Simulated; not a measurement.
# ZrF+ (triplet): PBE, BLYP, r2SCAN, B97M-V, PBE0, B3LYP, wB97M-V, B2PLYP over vertical gaps between states, def2-QZVPP

Aim: run ZrF+ (triplet) with these functionals over vertical gaps between states, and hold them against the top wave-function level at the same points.

Program: an electronic-structure code, Gaussian basis. Level of theory: def2-QZVPP, all electrons in the functionals, frozen cores in the correlation of double hybrids and RPA. These are calculated values, not measurements.

To be run: PBE, BLYP, r2SCAN, B97M-V, PBE0, B3LYP, wB97M-V, B2PLYP, at charge 1, triplet; charge 1, singlet; charge 1, quintet.

2 further runs of the same task are left out: 2 set aside as unsound or not needed. Runs told in other sessions of the task aren't counted.

## 1. What is computed

The geometry is a PBE0/def2-TZVP stationary point (not a proven minimum). No spin-orbit coupling is included. Elements past krypton take def2 core potentials.

2 atoms, charge 1, spin multiplicity 3.

Atoms are counted from 1 here; the program's logs count them from 0.

Bond lengths: Zr1–F2 1.817 Å.

No dispersion term is added; B97M-V, wB97M-V hold VV10 nonlocal correlation. B3LYP takes the VWN-RPA correlation.

The geometry shown and the zero of energy belong to the point charge 1, triplet. The yardstick, UCCSD(T), and other wave-function levels (R restricted, U unrestricted, valence and pair active spaces) come from earlier runs.

## 2. PBE, charge 1, triplet

Contents of in.yaml:

```yaml
crystal:
  periodic: [false, false, false]
  atoms:
    - {symbol: Zr, position_ang: [0.000000, 0.000000, 0.000000]}
    - {symbol: F, position_ang: [0.000000, 0.000000, 1.817200]}
basis:
  gaussian: {orbitals: "def2-QZVPP.json"}
total_charge: 1
magnetization: {spin_polarized: true, initial_magnetization: 2}
hamiltonian: {xc: {name: PBE}}
output: {orbitals: {seedname: orbitals}}
```

Run with:

```console
dft run in.yaml --threads 2 --pin off --events-out ev --progress --plain --max-ram 15360MiB --backend cuda --devices 0, --max-vram 18GiB
```

What it wrote:

```text
Functional definition: PBE
  name "PBE"
  cite "Perdew, Burke & Ernzerhof, Phys. Rev. Lett. 77, 3865 (1996) doi:10.1103/PhysRevLett.77.3865"
  parent pbe
  parameter kappa = 0.804
  parameter beta = 0.06672455060314922
  exchange = pbe_x(kappa = kappa, mu = beta*pi^2/3)
  correlation = pbe_c(beta = beta)
557 factors; their error is unknown
mean field evaluation 1: about -3964.3996 eV, gradient 8.8e1 eV
mean field evaluation 2: about -3610.4486 eV, gradient 1.9e2 eV
mean field evaluation 4: about -3986.2554 eV, gradient 2.2e1 eV
mean field evaluation 8: about -3988.7399 eV, gradient 3.9e-1 eV
mean field evaluation 16: about -3988.7395 eV, gradient 4.9e-3 eV
mean field evaluation 32: about -3988.7395 eV, gradient 9.0e-6 eV
mean field evaluation 64: about -3988.7395 eV, gradient 1.3e-6 eV
mean field evaluation 96: about -3987.8738 eV, gradient 4.3e-1 eV
mean field evaluation 128: about -3987.6497 eV, gradient 7.0e0 eV
mean field evaluation 160: about -3987.9181 eV, gradient 7.2e-2 eV
mean field -3988.73949965 eV, -146.5834729475 hartree, gradient 8.9e-6 eV, S^2 2.002450; 13 other end points of the search recorded, 0 dependent functions left out
reference -3988.73954475 eV, -146.5834746050 hartree; 11, 9 occupied and 127, 129 virtual orbitals, 557 factors
Total energy: -3988.73954475 eV, -146.5834746050 hartree
```

Wall time 39 s (1 × H100 (card shared with other runs) with 2 threads of AMD EPYC 7R13, shared host); peak host memory 0.79 GiB.

From the report: ⟨S²⟩ of the determinant 2.002 (pure triplet: 2.00).

## 3. PBE, charge 1, singlet

Changes to in.yaml since step 2:

```diff
@@ -8,3 +8,3 @@
 total_charge: 1
-magnetization: {spin_polarized: true, initial_magnetization: 2}
+magnetization: {spin_polarized: true, initial_magnetization: 0}
 hamiltonian: {xc: {name: PBE}}
```

Launched as before.

What it wrote (excerpt; [...] marks lines left out):

```text
Functional definition: PBE
  name "PBE"
  cite "Perdew, Burke & Ernzerhof, Phys. Rev. Lett. 77, 3865 (1996) doi:10.1103/PhysRevLett.77.3865"
  parent pbe
[...]
557 factors; their error is unknown
[...]
mean field -3988.54604060 eV, -146.5763634583 hartree, gradient 1.6e-5 eV, S^2 0.998765; 15 other end points of the search recorded, 0 dependent functions left out
reference -3988.54608051 eV, -146.5763649251 hartree; 10, 10 occupied and 128, 128 virtual orbitals, 557 factors
Total energy: -3988.54608051 eV, -146.5763649251 hartree
```

Wall time 6.5 s (1 × H100 (card shared with other runs) with 2 threads of AMD EPYC 7R13, shared host); peak host memory 0.8 GiB.

From the report: ⟨S²⟩ of the determinant 0.999 (pure singlet: 0.00). The determinant of PBE (⟨S²⟩ 1.00) is far from a pure spin state, so its energy mixes those of several spin states; that is harmless only where they are near-degenerate.

From charge 1, triplet: +4.5 kcal/mol.

## 4. PBE, charge 1, quintet

Changes to in.yaml since step 3:

```diff
@@ -8,3 +8,3 @@
 total_charge: 1
-magnetization: {spin_polarized: true, initial_magnetization: 0}
+magnetization: {spin_polarized: true, initial_magnetization: 4}
 hamiltonian: {xc: {name: PBE}}
```

Same command.

What it wrote (excerpt; [...] marks lines left out):

```text
Functional definition: PBE
  name "PBE"
  cite "Perdew, Burke & Ernzerhof, Phys. Rev. Lett. 77, 3865 (1996) doi:10.1103/PhysRevLett.77.3865"
  parent pbe
[...]
557 factors; their error is unknown
[...]
mean field -3980.43469512 eV, -146.2782770101 hartree, gradient 2.2e-6 eV, S^2 6.001998; 24 other end points of the search recorded, 0 dependent functions left out
reference -3980.43474603 eV, -146.2782788812 hartree; 12, 8 occupied and 126, 130 virtual orbitals, 557 factors
Total energy: -3980.43474603 eV, -146.2782788812 hartree
```

Run time: 30 s. Hardware: 1 × H100 (card shared with other runs) with 2 threads of AMD EPYC 7R13, shared host; peak host memory 0.8 GiB.

From the report: ⟨S²⟩ of the determinant 6.002 (pure quintet: 6.00).

From charge 1, triplet: +191.5 kcal/mol.

## 5. BLYP, charge 1, triplet

Changes to in.yaml since step 4:

```diff
@@ -8,4 +8,3 @@
 total_charge: 1
-magnetization: {spin_polarized: true, initial_magnetization: 4}
-hamiltonian: {xc: {name: PBE}}
-output: {orbitals: {seedname: orbitals}}
+magnetization: {spin_polarized: true, initial_magnetization: 2}
+hamiltonian: {xc: {name: BLYP}}
```

Same command.

What it wrote (excerpt; [...] marks lines left out):

```text
Functional definition: BLYP
  name "BLYP"
  cite "Becke, Phys. Rev. A 38, 3098 (1988) doi:10.1103/PhysRevA.38.3098"
  cite "Lee, Yang & Parr, Phys. Rev. B 37, 785 (1988) doi:10.1103/PhysRevB.37.785"
[...]
557 factors; their error is unknown
[...]
mean field -3990.24517960 eV, -146.6388056651 hartree, gradient 1.4e-5 eV, S^2 2.001409; 15 other end points of the search recorded, 0 dependent functions left out
reference -3990.24543196 eV, -146.6388149389 hartree; 11, 9 occupied and 127, 129 virtual orbitals, 557 factors
Total energy: -3990.24543196 eV, -146.6388149389 hartree
```

It took 50 s on 1 × H100 (card shared with other runs) with 2 threads of AMD EPYC 7R13, shared host; peak host memory 0.8 GiB.

From the report: ⟨S²⟩ of the determinant 2.001 (pure triplet: 2.00).

## 6. BLYP, charge 1, singlet

Changes to in.yaml since step 5:

```diff
@@ -8,3 +8,3 @@
 total_charge: 1
-magnetization: {spin_polarized: true, initial_magnetization: 2}
+magnetization: {spin_polarized: true, initial_magnetization: 0}
 hamiltonian: {xc: {name: BLYP}}
```

Same command.

What it wrote (excerpt; [...] marks lines left out):

```text
Functional definition: BLYP
  name "BLYP"
  cite "Becke, Phys. Rev. A 38, 3098 (1988) doi:10.1103/PhysRevA.38.3098"
  cite "Lee, Yang & Parr, Phys. Rev. B 37, 785 (1988) doi:10.1103/PhysRevB.37.785"
[...]
557 factors; their error is unknown
[...]
mean field -3990.10838334 eV, -146.6337784952 hartree, gradient 1.8e-5 eV, S^2 1.000126; 14 other end points of the search recorded, 0 dependent functions left out
reference -3990.10863140 eV, -146.6337876111 hartree; 10, 10 occupied and 128, 128 virtual orbitals, 557 factors
Total energy: -3990.10863140 eV, -146.6337876111 hartree
```

Wall time 6.5 s (1 × H100 (card shared with other runs) with 2 threads of AMD EPYC 7R13, shared host); peak host memory 0.8 GiB.

From the report: ⟨S²⟩ of the determinant 1.000 (pure singlet: 0.00). The determinant of BLYP (⟨S²⟩ 1.00) is far from a pure spin state, so its energy mixes those of several spin states; that is harmless only where they are near-degenerate.

From charge 1, triplet: +3.2 kcal/mol.

## 7. BLYP, charge 1, quintet

Changes to in.yaml since step 6:

```diff
@@ -8,3 +8,3 @@
 total_charge: 1
-magnetization: {spin_polarized: true, initial_magnetization: 0}
+magnetization: {spin_polarized: true, initial_magnetization: 4}
 hamiltonian: {xc: {name: BLYP}}
```

Launched as before.

What it wrote (excerpt; [...] marks lines left out):

```text
Functional definition: BLYP
  name "BLYP"
  cite "Becke, Phys. Rev. A 38, 3098 (1988) doi:10.1103/PhysRevA.38.3098"
  cite "Lee, Yang & Parr, Phys. Rev. B 37, 785 (1988) doi:10.1103/PhysRevB.37.785"
[...]
557 factors; their error is unknown
[...]
mean field -3981.81051647 eV, -146.3288375120 hartree, gradient 2.6e-6 eV, S^2 6.001812; 27 other end points of the search recorded, 0 dependent functions left out
reference -3981.81078348 eV, -146.3288473246 hartree; 12, 8 occupied and 126, 130 virtual orbitals, 557 factors
Total energy: -3981.81078348 eV, -146.3288473246 hartree
```

Wall time 68 s (1 × H100 (card shared with other runs) with 2 threads of AMD EPYC 7R13, shared host); peak host memory 0.79 GiB.

From the report: ⟨S²⟩ of the determinant 6.002 (pure quintet: 6.00).

From charge 1, triplet: +194.5 kcal/mol.

## 8. r2SCAN, charge 1, triplet

Changes to in.yaml since step 7:

```diff
@@ -8,3 +8,3 @@
 total_charge: 1
-magnetization: {spin_polarized: true, initial_magnetization: 4}
-hamiltonian: {xc: {name: BLYP}}
+magnetization: {spin_polarized: true, initial_magnetization: 2}
+hamiltonian: {xc: {name: r2SCAN}}
```

The command is unchanged.

What it wrote (excerpt; [...] marks lines left out):

```text
Functional definition: r2SCAN
  name "r2SCAN"
  cite "Furness, Kaplan, Ning, Perdew & Sun, J. Phys. Chem. Lett. 11, 8208 (2020) doi:10.1021/acs.jpclett.0c02405"
  cite "Furness, Kaplan, Ning, Perdew & Sun, J. Phys. Chem. Lett. 11, 9248 (2020) doi:10.1021/acs.jpclett.0c03077"
  parent r2scan
[...]
557 factors; their error is unknown
[...]
mean field -3990.56324492 eV, -146.6504943498 hartree, gradient 1.1e-6 eV, S^2 2.004056; 21 other end points of the search recorded, 0 dependent functions left out
reference -3990.56326112 eV, -146.6504949454 hartree; 11, 9 occupied and 127, 129 virtual orbitals, 557 factors
Total energy: -3990.56326112 eV, -146.6504949454 hartree
```

Run time: 61 s. Hardware: 1 × H100 (card shared with other runs) with 2 threads of AMD EPYC 7R13, shared host; peak host memory 0.86 GiB.

From the report: ⟨S²⟩ of the determinant 2.004 (pure triplet: 2.00).

## 9. r2SCAN, charge 1, singlet

Changes to in.yaml since step 8:

```diff
@@ -8,3 +8,3 @@
 total_charge: 1
-magnetization: {spin_polarized: true, initial_magnetization: 2}
+magnetization: {spin_polarized: true, initial_magnetization: 0}
 hamiltonian: {xc: {name: r2SCAN}}
```

Launched as before.

What it wrote (excerpt; [...] marks lines left out):

```text
Functional definition: r2SCAN
  name "r2SCAN"
  cite "Furness, Kaplan, Ning, Perdew & Sun, J. Phys. Chem. Lett. 11, 8208 (2020) doi:10.1021/acs.jpclett.0c02405"
  cite "Furness, Kaplan, Ning, Perdew & Sun, J. Phys. Chem. Lett. 11, 9248 (2020) doi:10.1021/acs.jpclett.0c03077"
  parent r2scan
[...]
557 factors; their error is unknown
[...]
mean field -3990.34053858 eV, -146.6423100427 hartree, gradient 1.7e-5 eV, S^2 0.996672; 12 other end points of the search recorded, 0 dependent functions left out
reference -3990.34055507 eV, -146.6423106489 hartree; 10, 10 occupied and 128, 128 virtual orbitals, 557 factors
Total energy: -3990.34055507 eV, -146.6423106489 hartree
```

It took 11 s on 1 × H100 (card shared with other runs) with 2 threads of AMD EPYC 7R13, shared host; peak host memory 0.87 GiB.

From the report: ⟨S²⟩ of the determinant 0.997 (pure singlet: 0.00). The determinant of r2SCAN (⟨S²⟩ 1.00) is far from a pure spin state, so its energy mixes those of several spin states; that is harmless only where they are near-degenerate.

From charge 1, triplet: +5.1 kcal/mol.

## 10. r2SCAN, charge 1, quintet

Changes to in.yaml since step 9:

```diff
@@ -8,3 +8,3 @@
 total_charge: 1
-magnetization: {spin_polarized: true, initial_magnetization: 0}
+magnetization: {spin_polarized: true, initial_magnetization: 4}
 hamiltonian: {xc: {name: r2SCAN}}
```

Same command.

What it wrote (excerpt; [...] marks lines left out):

```text
Functional definition: r2SCAN
  name "r2SCAN"
  cite "Furness, Kaplan, Ning, Perdew & Sun, J. Phys. Chem. Lett. 11, 8208 (2020) doi:10.1021/acs.jpclett.0c02405"
  cite "Furness, Kaplan, Ning, Perdew & Sun, J. Phys. Chem. Lett. 11, 9248 (2020) doi:10.1021/acs.jpclett.0c03077"
  parent r2scan
[...]
557 factors; their error is unknown
[...]
mean field -3982.61858073 eV, -146.3585333261 hartree, gradient 3.3e-6 eV, S^2 6.004289; 27 other end points of the search recorded, 0 dependent functions left out
reference -3982.61860049 eV, -146.3585340522 hartree; 12, 8 occupied and 126, 130 virtual orbitals, 557 factors
Total energy: -3982.61860049 eV, -146.3585340522 hartree
```

It took 40 s on 1 × H100 (card shared with other runs) with 2 threads of AMD EPYC 7R13, shared host; peak host memory 0.86 GiB.

From the report: ⟨S²⟩ of the determinant 6.004 (pure quintet: 6.00).

From charge 1, triplet: +183.2 kcal/mol.

## 11. B97M-V, charge 1, triplet

Changes to in.yaml since step 10:

```diff
@@ -8,3 +8,3 @@
 total_charge: 1
-magnetization: {spin_polarized: true, initial_magnetization: 4}
-hamiltonian: {xc: {name: r2SCAN}}
+magnetization: {spin_polarized: true, initial_magnetization: 2}
+hamiltonian: {xc: {name: B97M-V}}
```

The command is unchanged.

What it wrote (excerpt; [...] marks lines left out):

```text
Functional definition: B97M-V
  name "B97M-V"
  cite "Mardirossian & Head-Gordon, J. Chem. Phys. 142, 074111 (2015) doi:10.1063/1.4907719"
  cite "Becke, J. Chem. Phys. 107, 8554 (1997) doi:10.1063/1.475007"
  cite "Vydrov & Van Voorhis, J. Chem. Phys. 133, 244103 (2010) doi:10.1063/1.3521275"
  # Of w^i u^j: cxij and so on, Table III.
[...]
  gx(w, u) = cx00 + cx01*u + cx02*u^2 + (cx10 + cx11*u)*w
  gss(w, u) = css00 + css02*u^2 + css10*w + (css32*w^3 + css42*w^4)*u^2
  gos(w, u) = cos00 + cos01*u + cos03*u^3 + cos10*w + cos32*w^3*u^2
[...]
      + integral(e_c_pw_mod_opposite_spin*gos(b97_w_opposite, b97_u_opposite)) + vv10(b, c)
557 factors; their error is unknown
[...]
mean field -3990.32398260 eV, -146.6417016219 hartree, gradient 8.9e-6 eV, S^2 2.004904; 15 other end points of the search recorded, 0 dependent functions left out
reference -3990.32404814 eV, -146.6417040305 hartree; 11, 9 occupied and 127, 129 virtual orbitals, 557 factors
Total energy: -3990.32404814 eV, -146.6417040305 hartree
```

It took 71 s on 1 × H100 (card shared with other runs) with 2 threads of AMD EPYC 7R13, shared host; peak host memory 0.91 GiB.

From the report: ⟨S²⟩ of the determinant 2.005 (pure triplet: 2.00).

## 12. B97M-V, charge 1, singlet

Changes to in.yaml since step 11:

```diff
@@ -8,3 +8,3 @@
 total_charge: 1
-magnetization: {spin_polarized: true, initial_magnetization: 2}
+magnetization: {spin_polarized: true, initial_magnetization: 0}
 hamiltonian: {xc: {name: B97M-V}}
```

Launched as before.

What it wrote (excerpt; [...] marks lines left out):

```text
Functional definition: B97M-V
  name "B97M-V"
  cite "Mardirossian & Head-Gordon, J. Chem. Phys. 142, 074111 (2015) doi:10.1063/1.4907719"
  cite "Becke, J. Chem. Phys. 107, 8554 (1997) doi:10.1063/1.475007"
  cite "Vydrov & Van Voorhis, J. Chem. Phys. 133, 244103 (2010) doi:10.1063/1.3521275"
  # Of w^i u^j: cxij and so on, Table III.
[...]
  gx(w, u) = cx00 + cx01*u + cx02*u^2 + (cx10 + cx11*u)*w
  gss(w, u) = css00 + css02*u^2 + css10*w + (css32*w^3 + css42*w^4)*u^2
  gos(w, u) = cos00 + cos01*u + cos03*u^3 + cos10*w + cos32*w^3*u^2
[...]
      + integral(e_c_pw_mod_opposite_spin*gos(b97_w_opposite, b97_u_opposite)) + vv10(b, c)
557 factors; their error is unknown
[...]
mean field -3989.94654162 eV, -146.6278309217 hartree, gradient 1.8e-5 eV, S^2 0.977363; 9 other end points of the search recorded, 0 dependent functions left out
reference -3989.94660154 eV, -146.6278331237 hartree; 10, 10 occupied and 128, 128 virtual orbitals, 557 factors
Total energy: -3989.94660154 eV, -146.6278331237 hartree
```

It took 11 s on 1 × H100 (card shared with other runs) with 2 threads of AMD EPYC 7R13, shared host; peak host memory 0.93 GiB.

From the report: ⟨S²⟩ of the determinant 0.977 (pure singlet: 0.00). The determinant of B97M-V (⟨S²⟩ 0.98) is far from a pure spin state, so its energy mixes those of several spin states; that is harmless only where they are near-degenerate.

From charge 1, triplet: +8.7 kcal/mol.

## 13. B97M-V, charge 1, quintet

Changes to in.yaml since step 12:

```diff
@@ -8,3 +8,3 @@
 total_charge: 1
-magnetization: {spin_polarized: true, initial_magnetization: 0}
+magnetization: {spin_polarized: true, initial_magnetization: 4}
 hamiltonian: {xc: {name: B97M-V}}
```

The command is unchanged.

What it wrote (excerpt; [...] marks lines left out):

```text
Functional definition: B97M-V
  name "B97M-V"
  cite "Mardirossian & Head-Gordon, J. Chem. Phys. 142, 074111 (2015) doi:10.1063/1.4907719"
  cite "Becke, J. Chem. Phys. 107, 8554 (1997) doi:10.1063/1.475007"
  cite "Vydrov & Van Voorhis, J. Chem. Phys. 133, 244103 (2010) doi:10.1063/1.3521275"
  # Of w^i u^j: cxij and so on, Table III.
[...]
  gx(w, u) = cx00 + cx01*u + cx02*u^2 + (cx10 + cx11*u)*w
  gss(w, u) = css00 + css02*u^2 + css10*w + (css32*w^3 + css42*w^4)*u^2
  gos(w, u) = cos00 + cos01*u + cos03*u^3 + cos10*w + cos32*w^3*u^2
[...]
      + integral(e_c_pw_mod_opposite_spin*gos(b97_w_opposite, b97_u_opposite)) + vv10(b, c)
557 factors; their error is unknown
[...]
mean field -3982.30228256 eV, -146.3469095826 hartree, gradient 9.4e-6 eV, S^2 6.003649; 9 other end points of the search recorded, 0 dependent functions left out
reference -3982.30235589 eV, -146.3469122774 hartree; 12, 8 occupied and 126, 130 virtual orbitals, 557 factors
Total energy: -3982.30235589 eV, -146.3469122774 hartree
```

It took 27 s on 1 × H100 (card shared with other runs) with 2 threads of AMD EPYC 7R13, shared host; peak host memory 0.95 GiB.

From the report: ⟨S²⟩ of the determinant 6.004 (pure quintet: 6.00).

From charge 1, triplet: +185.0 kcal/mol.

## 14. PBE0, charge 1, triplet

Changes to in.yaml since step 13:

```diff
@@ -8,3 +8,4 @@
 total_charge: 1
-magnetization: {spin_polarized: true, initial_magnetization: 4}
-hamiltonian: {xc: {name: B97M-V}}
+magnetization: {spin_polarized: true, initial_magnetization: 2}
+hamiltonian: {xc: {name: PBE0}}
+output: {orbitals: {seedname: orbitals}}
```

Launched as before.

What it wrote (excerpt; [...] marks lines left out):

```text
Functional definition: PBE0
  name "PBE0"
  cite "Adamo & Barone, J. Chem. Phys. 110, 6158 (1999) doi:10.1063/1.478522"
  cite "Perdew, Burke & Ernzerhof, Phys. Rev. Lett. 77, 3865 (1996) doi:10.1103/PhysRevLett.77.3865"
  parent pbe
[...]
621 factors; their error is unknown
[...]
mean field -3988.07197045 eV, -146.5589417019 hartree, gradient 3.0e-6 eV, S^2 2.002701; 7 other end points of the search recorded, 0 dependent functions left out
reference -3988.07200356 eV, -146.5589429186 hartree; 11, 9 occupied and 127, 129 virtual orbitals, 621 factors
Total energy: -3988.07200356 eV, -146.5589429186 hartree
```

Wall time 21 s (1 × H100 (card shared with other runs) with 2 threads of AMD EPYC 7R13, shared host); peak host memory 0.8 GiB.

From the report: ⟨S²⟩ of the determinant 2.003 (pure triplet: 2.00).

## 15. PBE0, charge 1, singlet

Changes to in.yaml since step 14:

```diff
@@ -8,3 +8,3 @@
 total_charge: 1
-magnetization: {spin_polarized: true, initial_magnetization: 2}
+magnetization: {spin_polarized: true, initial_magnetization: 0}
 hamiltonian: {xc: {name: PBE0}}
```

The command is unchanged.

What it wrote (excerpt; [...] marks lines left out):

```text
Functional definition: PBE0
  name "PBE0"
  cite "Adamo & Barone, J. Chem. Phys. 110, 6158 (1999) doi:10.1063/1.478522"
  cite "Perdew, Burke & Ernzerhof, Phys. Rev. Lett. 77, 3865 (1996) doi:10.1103/PhysRevLett.77.3865"
  parent pbe
[...]
621 factors; their error is unknown
[...]
mean field -3987.84116702 eV, -146.5504598322 hartree, gradient 1.8e-5 eV, S^2 0.987718; 10 other end points of the search recorded, 0 dependent functions left out
reference -3987.84119651 eV, -146.5504609158 hartree; 10, 10 occupied and 128, 128 virtual orbitals, 621 factors
Total energy: -3987.84119651 eV, -146.5504609158 hartree
```

It took 4.4 s on 1 × H100 (card shared with other runs) with 2 threads of AMD EPYC 7R13, shared host; peak host memory 0.82 GiB.

From the report: ⟨S²⟩ of the determinant 0.988 (pure singlet: 0.00). The determinant of PBE0 (⟨S²⟩ 0.99) is far from a pure spin state, so its energy mixes those of several spin states; that is harmless only where they are near-degenerate.

From charge 1, triplet: +5.3 kcal/mol.

## 16. PBE0, charge 1, quintet

Changes to in.yaml since step 15:

```diff
@@ -8,3 +8,3 @@
 total_charge: 1
-magnetization: {spin_polarized: true, initial_magnetization: 0}
+magnetization: {spin_polarized: true, initial_magnetization: 4}
 hamiltonian: {xc: {name: PBE0}}
```

Launched as before.

What it wrote (excerpt; [...] marks lines left out):

```text
Functional definition: PBE0
  name "PBE0"
  cite "Adamo & Barone, J. Chem. Phys. 110, 6158 (1999) doi:10.1063/1.478522"
  cite "Perdew, Burke & Ernzerhof, Phys. Rev. Lett. 77, 3865 (1996) doi:10.1103/PhysRevLett.77.3865"
  parent pbe
[...]
621 factors; their error is unknown
[...]
mean field -3980.22841197 eV, -146.2706962443 hartree, gradient 2.1e-6 eV, S^2 6.003050; 9 other end points of the search recorded, 0 dependent functions left out
reference -3980.22845015 eV, -146.2706976474 hartree; 12, 8 occupied and 126, 130 virtual orbitals, 621 factors
Total energy: -3980.22845015 eV, -146.2706976474 hartree
```

Run time: 16 s. Hardware: 1 × H100 (card shared with other runs) with 2 threads of AMD EPYC 7R13, shared host; peak host memory 0.81 GiB.

From the report: ⟨S²⟩ of the determinant 6.003 (pure quintet: 6.00).

From charge 1, triplet: +180.9 kcal/mol.

[end of part 1 of 2]
